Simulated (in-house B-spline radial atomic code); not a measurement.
**Fm⁶⁺: highest level by several methods**

Aim: see how far minus the highest orbital energy of Fm⁶⁺ stands from its tabulated ionisation energy, method by method.

The numbers are computed with in-house B-spline radial atomic code version 1 (scalar-relativistic (X2C), several functionals, spin-polarised; spherical all-electron atom at the radial basis limit), except any that are marked as measured or tabulated.

## Step 1: The system

| Property | Result |
| --- | --- |
| element | fermium (Z = 100) |
| charge | +6 |
| electrons | 94 |
| configuration | [Rn] 5f8 |
| nucleus | Fermi, rms radius 5.885 fm |

The outer shells:

[Rn] 5f8
```
[Rn] core
5f [↑↓][↑ ][↑ ][↑ ][↑ ][↑ ][↑ ]
```

Where spins are not typed, each open shell is filled with up spins first.

## Step 2: LDA (VWN5)

Settings of the run:

```ini
Z = 100
electrons = 94.0
configuration = [Rn] 5f8
hamiltonian = x2c
method = lda,vwn
spin_polarised = True
nucleus = fermi
rms_radius = 5.885171946257791
mass_number = 257
atomic_mass = 257.095105419
speed_of_light = 137.035999084
```

Results of the run (chosen fields of its result record, rounded):

```text
{
  "status": "converged",
  "scf [iteration, energy, orbital gradient]": [
    [1, -34686.0586913, 2.07],
    [2, -34703.9088746, 0.787],
    [3, -34715.2724184, 0.204],
    [4, -34715.8673084, 0.0676],
    [5, -34715.9215351, 0.0242],
    [6, -34715.930735, 0.00446],
    [7, -34715.9309456, 0.00181],
    [8, -34715.9310432, 0.000115],
    [9, -34715.9310435, 3.2e-06],
    [10, -34715.9310435, 1.7e-07]
  ],
  "energy [hartree]": {"total": -34715.9310435, "kinetic": 44730.0791717, "nuclear": -91447.8067445, "coulomb": 12549.8614809, "xc": -548.064951508},
  "orbitals [hartree, bohr; first row names the columns]": [
    ["name", "occ", "eps", "<r>", "<r^2>", "<1/r>", "r_max"],
    ["1s up", 1.0, -5210.9833, 0.011017, 0.00017871, 170.74, 0.0058059],
    ["1s down", 1.0, -5210.9834, 0.011017, 0.00017871, 170.74, 0.0058059],
    ["2s up", 1.0, -1009.0188, 0.049231, 0.0029506, 41.48, 0.04204],
    ["2s down", 1.0, -1009.0164, 0.049231, 0.0029505, 41.481, 0.04204],
    ["2p up", 3.0, -821.30791, 0.047126, 0.0027458, 27.806, 0.036058],
    ["2p down", 3.0, -821.30562, 0.047126, 0.0027458, 27.807, 0.036058],
    ["3s up", 1.0, -263.89926, 0.12946, 0.019359, 14.374, 0.12062],
    ["3s down", 1.0, -263.86198, 0.12945, 0.019357, 14.375, 0.12062],
    ["3p up", 3.0, -212.5498, 0.13495, 0.021265, 10.824, 0.12458],
    ["3p down", 3.0, -212.51098, 0.13494, 0.021263, 10.825, 0.12458],
    ["3d up", 5.0, -169.71799, 0.12456, 0.018134, 9.615, 0.1027],
    ["3d down", 5.0, -169.68592, 0.12455, 0.018131, 9.6157, 0.10269],
    ["4s up", 1.0, -72.760395, 0.27941, 0.088338, 6.0142, 0.26772],
    ["4s down", 1.0, -72.733344, 0.27942, 0.08834, 6.0133, 0.26774],
    ["4p up", 3.0, -55.9227, 0.30304, 0.10447, 4.7927, 0.2885],
    ["4p down", 3.0, -55.897371, 0.30302, 0.10444, 4.7926, 0.28852],
    ["4d up", 5.0, -39.829076, 0.3151, 0.11424, 4.2253, 0.29252],
    ["4d down", 5.0, -39.801147, 0.31502, 0.11416, 4.2258, 0.29254],
    ["5s up", 1.0, -19.286038, 0.5668, 0.3594, 2.6855, 0.5442],
    ["5s down", 1.0, -19.173191, 0.56574, 0.35811, 2.6932, 0.54349],
    ["5p up", 3.0, -13.813265, 0.63803, 0.45701, 2.1864, 0.60567],
    ["5p down", 3.0, -13.677702, 0.63681, 0.4554, 2.1925, 0.60464],
    ["4f up", 7.0, -24.119273, 0.30498, 0.10802, 3.8672, 0.24953],
    ["4f down", 7.0, -24.080556, 0.30485, 0.10789, 3.8678, 0.2496],
    ["5d up", 5.0, -8.3023245, 0.7357, 0.61348, 1.819, 0.67736],
    ["5d down", 5.0, -8.1512414, 0.7349, 0.61261, 1.8228, 0.67585],
    ["6s up", 1.0, -5.1755609, 1.1883, 1.5706, 1.1642, 1.1134],
    ["6s down", 1.0, -5.0561982, 1.1973, 1.5946, 1.1525, 1.1174],
    ["6p up", 3.0, -3.7095761, 1.4144, 2.2277, 0.92817, 1.3076],
    ["6p down", 3.0, -3.6226316, 1.4304, 2.2784, 0.91468, 1.3173],
    ["5f up", 7.0, -3.3170489, 0.96257, 1.0837, 1.35, 0.80184],
    ["5f down", 1.0, -3.1718344, 0.97253, 1.1106, 1.3406, 0.80138]
  ],
  "sum_r [bohr^k]": {"-1": 973.674, "1": 43.45434, "2": 38.79198},
  "radius_at_0.001 [bohr]": 2.928,
  "radius_enclosing [bohr]": {"0.5": 0.3007, "0.9": 1.093, "0.99": 1.932},
  "slater [hartree]": {
    "F0(6p up,6p up)": 0.63511,
    "F2(6p up,6p up)": 0.35029,
    "F0(6p up,6p down)": 0.63158,
    "F2(6p up,6p down)": 0.34852,
    "F0(6p up,5f up)": 0.72548,
    "F2(6p up,5f up)": 0.31645,
    "G2(6p up,5f up)": 0.182,
    "G4(6p up,5f up)": 0.14046,
    "F0(6p up,5f down)": 0.72343,
    "F2(6p up,5f down)": 0.3167,
    "F0(6p down,6p down)": 0.62812,
    "F2(6p down,6p down)": 0.34686,
    "F0(6p down,5f up)": 0.71944,
    "F2(6p down,5f up)": 0.31196,
    "F0(6p down,5f down)": 0.71745,
    "F2(6p down,5f down)": 0.31227,
    "G2(6p down,5f down)": 0.18217,
    "G4(6p down,5f down)": 0.13978,
    "F0(5f up,5f up)": 0.93838,
    "F2(5f up,5f up)": 0.47692,
    "F4(5f up,5f up)": 0.31573,
    "F6(5f up,5f up)": 0.23349,
    "F0(5f up,5f down)": 0.93393,
    "F2(5f up,5f down)": 0.47353,
    "F4(5f up,5f down)": 0.31311,
    "F6(5f up,5f down)": 0.23141,
    "F0(5f down,5f down)": 0.92953,
    "F2(5f down,5f down)": 0.47021,
    "F4(5f down,5f down)": 0.31055,
    "F6(5f down,5f down)": 0.22939
  }
}
```

Run time: 0.22 s. Hardware: 1 thread, shared host.

radius_at_0.001 is where the density falls to 0.001 electrons per bohr³.

Radial density 4πr²n(r) and outer radial functions P(r) = rR(r):

| r (bohr) | 4πr²n | 6p down | 5f down |
| --- | --- | --- | --- |
| 0.00139 | 79.51 | 0.0087 | 0.0000 |
| 0.00214 | 110.7 | 0.0156 | 0.0000 |
| 0.00329 | 142.0 | 0.0280 | 0.0000 |
| 0.00507 | 161.9 | 0.0497 | 0.0000 |
| 0.00780 | 157.0 | 0.0854 | 0.0001 |
| 0.0120 | 134.0 | 0.1367 | 0.0005 |
| 0.0185 | 136.3 | 0.1919 | 0.0023 |
| 0.0284 | 185.8 | 0.2050 | 0.0096 |
| 0.0437 | 193.5 | 0.0971 | 0.0361 |
| 0.0673 | 158.2 | -0.1472 | 0.1167 |
| 0.104 | 196.9 | -0.2690 | 0.3013 |
| 0.159 | 136.7 | 0.0686 | 0.5404 |
| 0.245 | 146.2 | 0.3773 | 0.5423 |
| 0.377 | 82.24 | -0.1899 | -0.0420 |
| 0.580 | 51.51 | -0.4975 | -0.8678 |
| 0.893 | 29.75 | 0.4685 | -1.0853 |
| 1.37 | 12.63 | 1.0076 | -0.6672 |
| 2.11 | 1.910 | 0.4955 | -0.2122 |
| 3.25 | 0.03053 | 0.0679 | -0.0262 |
| 5.01 | 1.637e-05 | 0.0016 | -0.0007 |

Clear maxima of the radial density (full grid of the record): 0.0063, 0.035, 0.10, 0.24 bohr.

## Step 3: RPBE, a GGA

The settings differ from step 2 so:

```diff
@@ -4,3 +4,3 @@
 hamiltonian = x2c
-method = lda,vwn
+method = rpbe,pbe
 spin_polarised = True
```

Main fields:

```text
{
  "status": "converged",
  "iterations": 10,
  "energy [hartree]": {"total": -34737.2031549, "kinetic": 44791.1044128, "nuclear": -91510.4791709, "coulomb": 12551.7389378, "xc": -569.567334558},
  "orbitals [hartree, bohr; first row names the columns]": [
    ["name", "occ", "eps", "<r>"],
    ["1s up", 1.0, -5215.9369, 0.011005],
    ["1s down", 1.0, -5215.9369, 0.011005],
    ["2s up", 1.0, -1009.9437, 0.049189],
    ["2s down", 1.0, -1009.9425, 0.049189],
    ["2p up", 3.0, -821.43291, 0.047117],
    ["2p down", 3.0, -821.4317, 0.047116],
    ["3s up", 1.0, -264.14749, 0.12935],
    ["3s down", 1.0, -264.10931, 0.12934],
    ["3p up", 3.0, -212.57852, 0.1349],
    ["3p down", 3.0, -212.53807, 0.13489],
    ["3d up", 5.0, -169.69828, 0.12454],
    ["3d down", 5.0, -169.66606, 0.12453],
    ["4s up", 1.0, -72.857479, 0.27916],
    ["4s down", 1.0, -72.834306, 0.2792],
    ["4p up", 3.0, -55.951368, 0.3028],
    ["4p down", 3.0, -55.932357, 0.3028],
    ["4d up", 5.0, -39.823302, 0.31489],
    ["4d down", 5.0, -39.801913, 0.31484],
    ["5s up", 1.0, -19.276533, 0.56729],
    ["5s down", 1.0, -19.164259, 0.56599],
    ["5p up", 3.0, -13.810923, 0.63848],
    ["5p down", 3.0, -13.67005, 0.6369],
    ["4f up", 7.0, -24.093963, 0.30488],
    ["4f down", 7.0, -24.058375, 0.3048],
    ["5d up", 5.0, -8.3013411, 0.73593],
    ["5d down", 5.0, -8.1393374, 0.7347],
    ["6s up", 1.0, -5.1634287, 1.1878],
    ["6s down", 1.0, -5.0342019, 1.1982],
    ["6p up", 3.0, -3.6952112, 1.4132],
    ["6p down", 3.0, -3.6041016, 1.4308],
    ["5f up", 7.0, -3.3108959, 0.96176],
    ["5f down", 1.0, -3.1527284, 0.97268]
  ],
  "sum_r [bohr^k]": {"-1": 974.4902, "1": 43.44352, "2": 38.76608}
}
```

It took 0.25 s on 1 thread, shared host.

## Step 4: Hartree-Fock

The settings differ from step 3 so:

```diff
@@ -4,3 +4,3 @@
 hamiltonian = x2c
-method = rpbe,pbe
+method = hf
 spin_polarised = True
```

Main fields:

```text
{
  "status": "converged",
  "iterations": 11,
  "energy [hartree]": {"total": -34725.3117501, "kinetic": 44751.6459224, "nuclear": -91471.8750573, "coulomb": 12552.1888913, "exact_exchange": -557.271506511},
  "orbitals [hartree, bohr; first row names the columns]": [
    ["name", "occ", "eps", "<r>"],
    ["1s up", 1.0, -5253.2056, 0.011001],
    ["1s down", 1.0, -5253.2059, 0.011001],
    ["2s up", 1.0, -1024.383, 0.049162],
    ["2s down", 1.0, -1024.381, 0.049161],
    ["2p up", 3.0, -833.31984, 0.047121],
    ["2p down", 3.0, -833.31769, 0.04712],
    ["3s up", 1.0, -271.37226, 0.12921],
    ["3s down", 1.0, -271.2999, 0.1292],
    ["3p up", 3.0, -218.60959, 0.13481],
    ["3p down", 3.0, -218.52419, 0.13479],
    ["3d up", 5.0, -174.53022, 0.12464],
    ["3d down", 5.0, -174.43588, 0.1246],
    ["4s up", 1.0, -76.658211, 0.27896],
    ["4s down", 1.0, -76.615899, 0.279],
    ["4p up", 3.0, -59.16643, 0.30191],
    ["4p down", 3.0, -59.129299, 0.30188],
    ["4d up", 5.0, -42.275015, 0.31393],
    ["4d down", 5.0, -42.230149, 0.31376],
    ["5s up", 1.0, -20.899005, 0.57148],
    ["5s down", 1.0, -20.646545, 0.56866],
    ["5p up", 3.0, -15.203025, 0.64127],
    ["5p down", 3.0, -14.859764, 0.63755],
    ["4f up", 7.0, -25.741198, 0.30395],
    ["4f down", 7.0, -25.628279, 0.3044],
    ["5d up", 5.0, -9.2670476, 0.73982],
    ["5d down", 5.0, -8.765055, 0.73579],
    ["6s up", 1.0, -5.6983957, 1.199],
    ["6s down", 1.0, -5.4822471, 1.2167],
    ["6p up", 3.0, -4.0020473, 1.4097],
    ["6p down", 3.0, -3.8537873, 1.4388],
    ["5f up", 7.0, -3.7176454, 0.95268],
    ["5f down", 1.0, -3.4626727, 0.96896]
  ],
  "sum_r [bohr^k]": {"-1": 973.9502, "1": 43.43609, "2": 38.74792}
}
```

It took 0.4 s on 1 thread, shared host.

## Step 5: TPSS, a meta-GGA

The settings differ from step 4 so:

```diff
@@ -4,3 +4,3 @@
 hamiltonian = x2c
-method = hf
+method = tpss,tpss
 spin_polarised = True
```

Main fields:

```text
{
  "status": "converged",
  "iterations": 9,
  "energy [hartree]": {"total": -34733.745185, "kinetic": 44776.9488079, "nuclear": -91494.9823549, "coulomb": 12550.3477451, "xc": -566.059383051},
  "orbitals [hartree, bohr; first row names the columns]": [
    ["name", "occ", "eps", "<r>"],
    ["1s up", 1.0, -5217.9641, 0.011005],
    ["1s down", 1.0, -5217.9642, 0.011005],
    ["2s up", 1.0, -1010.2278, 0.049183],
    ["2s down", 1.0, -1010.2274, 0.049183],
    ["2p up", 3.0, -821.64756, 0.047109],
    ["2p down", 3.0, -821.64696, 0.047109],
    ["3s up", 1.0, -264.28556, 0.12932],
    ["3s down", 1.0, -264.25175, 0.12931],
    ["3p up", 3.0, -212.6736, 0.13487],
    ["3p down", 3.0, -212.63563, 0.13486],
    ["3d up", 5.0, -169.7033, 0.12456],
    ["3d down", 5.0, -169.67217, 0.12455],
    ["4s up", 1.0, -72.955748, 0.27914],
    ["4s down", 1.0, -72.934637, 0.27919],
    ["4p up", 3.0, -56.031018, 0.30268],
    ["4p down", 3.0, -56.0155, 0.3027],
    ["4d up", 5.0, -39.851278, 0.31486],
    ["4d down", 5.0, -39.832294, 0.31483],
    ["5s up", 1.0, -19.290529, 0.56798],
    ["5s down", 1.0, -19.188499, 0.56663],
    ["5p up", 3.0, -13.838235, 0.63893],
    ["5p down", 3.0, -13.701858, 0.63716],
    ["4f up", 7.0, -24.095793, 0.30492],
    ["4f down", 7.0, -24.059514, 0.30485],
    ["5d up", 5.0, -8.3188017, 0.7362],
    ["5d down", 5.0, -8.1519193, 0.7348],
    ["6s up", 1.0, -5.1741527, 1.1894],
    ["6s down", 1.0, -5.039146, 1.2012],
    ["6p up", 3.0, -3.7036739, 1.4127],
    ["6p down", 3.0, -3.6098034, 1.4311],
    ["5f up", 7.0, -3.3126172, 0.96154],
    ["5f down", 1.0, -3.1431104, 0.97357]
  ],
  "sum_r [bohr^k]": {"-1": 974.2775, "1": 43.45203, "2": 38.7797}
}
```

Run time: 0.39 s. Hardware: 1 thread, shared host.

Meta-GGA runs start from a PBE run whose iterations are not counted.

## Step 6: r2SCAN, a meta-GGA

The settings differ from step 5 so:

```diff
@@ -4,3 +4,3 @@
 hamiltonian = x2c
-method = tpss,tpss
+method = r2scan
 spin_polarised = True
```

Main fields:

```text
{
  "status": "converged",
  "iterations": 8,
  "energy [hartree]": {"total": -34734.483066, "kinetic": 44774.2389426, "nuclear": -91492.9298779, "coulomb": 12551.059512, "xc": -566.851642595},
  "orbitals [hartree, bohr; first row names the columns]": [
    ["name", "occ", "eps", "<r>"],
    ["1s up", 1.0, -5220.492, 0.011008],
    ["1s down", 1.0, -5220.4922, 0.011008],
    ["2s up", 1.0, -1012.1595, 0.049187],
    ["2s down", 1.0, -1012.1594, 0.049187],
    ["2p up", 3.0, -823.19537, 0.047121],
    ["2p down", 3.0, -823.19475, 0.047121],
    ["3s up", 1.0, -265.35141, 0.12929],
    ["3s down", 1.0, -265.29632, 0.12927],
    ["3p up", 3.0, -213.50837, 0.13486],
    ["3p down", 3.0, -213.45016, 0.13484],
    ["3d up", 5.0, -170.30931, 0.12459],
    ["3d down", 5.0, -170.26411, 0.12457],
    ["4s up", 1.0, -73.522505, 0.27904],
    ["4s down", 1.0, -73.498659, 0.27914],
    ["4p up", 3.0, -56.477814, 0.30245],
    ["4p down", 3.0, -56.463287, 0.30251],
    ["4d up", 5.0, -40.147169, 0.31471],
    ["4d down", 5.0, -40.12836, 0.31472],
    ["5s up", 1.0, -19.497515, 0.56942],
    ["5s down", 1.0, -19.3511, 0.56727],
    ["5p up", 3.0, -14.023167, 0.63981],
    ["5p down", 3.0, -13.827075, 0.63741],
    ["4f up", 7.0, -24.243477, 0.30498],
    ["4f down", 7.0, -24.199382, 0.30494],
    ["5d up", 5.0, -8.4336944, 0.73647],
    ["5d down", 5.0, -8.2056164, 0.73519],
    ["6s up", 1.0, -5.2260989, 1.1902],
    ["6s down", 1.0, -5.0733742, 1.207],
    ["6p up", 3.0, -3.7313955, 1.4098],
    ["6p down", 3.0, -3.6322061, 1.4319],
    ["5f up", 7.0, -3.3391325, 0.95909],
    ["5f down", 1.0, -3.123039, 0.9745]
  ],
  "sum_r [bohr^k]": {"-1": 974.2359, "1": 43.44293, "2": 38.74603}
}
```

It took 0.33 s on 1 thread, shared host.

## Step 7: PBE, a GGA

The settings differ from step 6 so:

```diff
@@ -4,3 +4,3 @@
 hamiltonian = x2c
-method = r2scan
+method = pbe,pbe
 spin_polarised = True
```

Main fields:

```text
{
  "status": "converged",
  "iterations": 10,
  "energy [hartree]": {"total": -34735.8345644, "kinetic": 44785.6005166, "nuclear": -91504.843749, "coulomb": 12551.587022, "xc": -568.178353979},
  "orbitals [hartree, bohr; first row names the columns]": [
    ["name", "occ", "eps", "<r>"],
    ["1s up", 1.0, -5215.727, 0.011006],
    ["1s down", 1.0, -5215.7271, 0.011006],
    ["2s up", 1.0, -1009.8805, 0.049193],
    ["2s down", 1.0, -1009.8792, 0.049192],
    ["2p up", 3.0, -821.46192, 0.047116],
    ["2p down", 3.0, -821.46064, 0.047115],
    ["3s up", 1.0, -264.13044, 0.12936],
    ["3s down", 1.0, -264.0923, 0.12935],
    ["3p up", 3.0, -212.58655, 0.1349],
    ["3p down", 3.0, -212.54624, 0.13489],
    ["3d up", 5.0, -169.70357, 0.12454],
    ["3d down", 5.0, -169.67136, 0.12453],
    ["4s up", 1.0, -72.851624, 0.27919],
    ["4s down", 1.0, -72.828083, 0.27922],
    ["4p up", 3.0, -55.953281, 0.30281],
    ["4p down", 3.0, -55.9337, 0.30281],
    ["4d up", 5.0, -39.826017, 0.31491],
    ["4d down", 5.0, -39.804082, 0.31486],
    ["5s up", 1.0, -19.279249, 0.56723],
    ["5s down", 1.0, -19.166566, 0.56595],
    ["5p up", 3.0, -13.813193, 0.63841],
    ["5p down", 3.0, -13.672307, 0.63687],
    ["4f up", 7.0, -24.09744, 0.30489],
    ["4f down", 7.0, -24.061639, 0.30481],
    ["5d up", 5.0, -8.3025591, 0.73585],
    ["5d down", 5.0, -8.141322, 0.73472],
    ["6s up", 1.0, -5.1646549, 1.1881],
    ["6s down", 1.0, -5.0368975, 1.1981],
    ["6p up", 3.0, -3.6976266, 1.4139],
    ["6p down", 3.0, -3.6064937, 1.4311],
    ["5f up", 7.0, -3.3120206, 0.96192],
    ["5f down", 1.0, -3.1551821, 0.97268]
  ],
  "sum_r [bohr^k]": {"-1": 974.4101, "1": 43.44773, "2": 38.77879}
}
```

Run time: 0.21 s. Hardware: 1 thread, shared host.

## Step 8: All methods side by side

| method | rung | total energy (hartree) | −ε highest (eV) | −ε less tabulated (eV) |
| --- | --- | --- | --- | --- |
| LDA (VWN5) | LDA | -34715.9310 | 86.310 (5f down) | -6.690 |
| RPBE | GGA | -34737.2032 | 85.790 (5f down) | -7.210 |
| PBE | GGA | -34735.8346 | 85.857 (5f down) | -7.143 |
| TPSS | meta-GGA | -34733.7452 | 85.528 (5f down) | -7.472 |
| r2SCAN | meta-GGA | -34734.4831 | 84.982 (5f down) | -8.018 |
| Hartree-Fock | Hartree-Fock | -34725.3118 | 94.224 (5f down) | +1.224 |

**Reading.** The tabulated ionisation energy is 93 ± 2 eV (tabulated theoretical; NIST Atomic Spectra Database). Hartree-Fock comes nearest (+1.224 eV) and r2SCAN is farthest (-8.018 eV, 8.6 %). Mean absolute error by rung: LDA 6.69 eV, GGA 7.18 eV, meta-GGA 7.74 eV, Hartree-Fock 1.22 eV. PBE is off by -7.143 eV. Spin-orbit coupling is left out. Open shells are averaged spherically here, while tables refer to the lowest levels. The semilocal levels all lie too high, since self-interaction spoils the long-range potential; for them −ε is no ionisation energy.

Members of this set that are not shown: 1 did not converge; 3 used exact exchange with fractional occupations of an open shell, which is unsound here.

What each method cost (CPU seconds, one thread, shared host; runs marked * also made radial tables):

| method | CPU time | miss (eV) |
| --- | --- | --- |
| PBE | 0.21 s | -7.143 |
| LDA (VWN5)* | 0.22 s | -6.690 |
| RPBE* | 0.25 s | -7.210 |
| r2SCAN | 0.33 s | -8.018 |
| TPSS | 0.39 s | -7.472 |
| Hartree-Fock | 0.4 s | +1.224 |
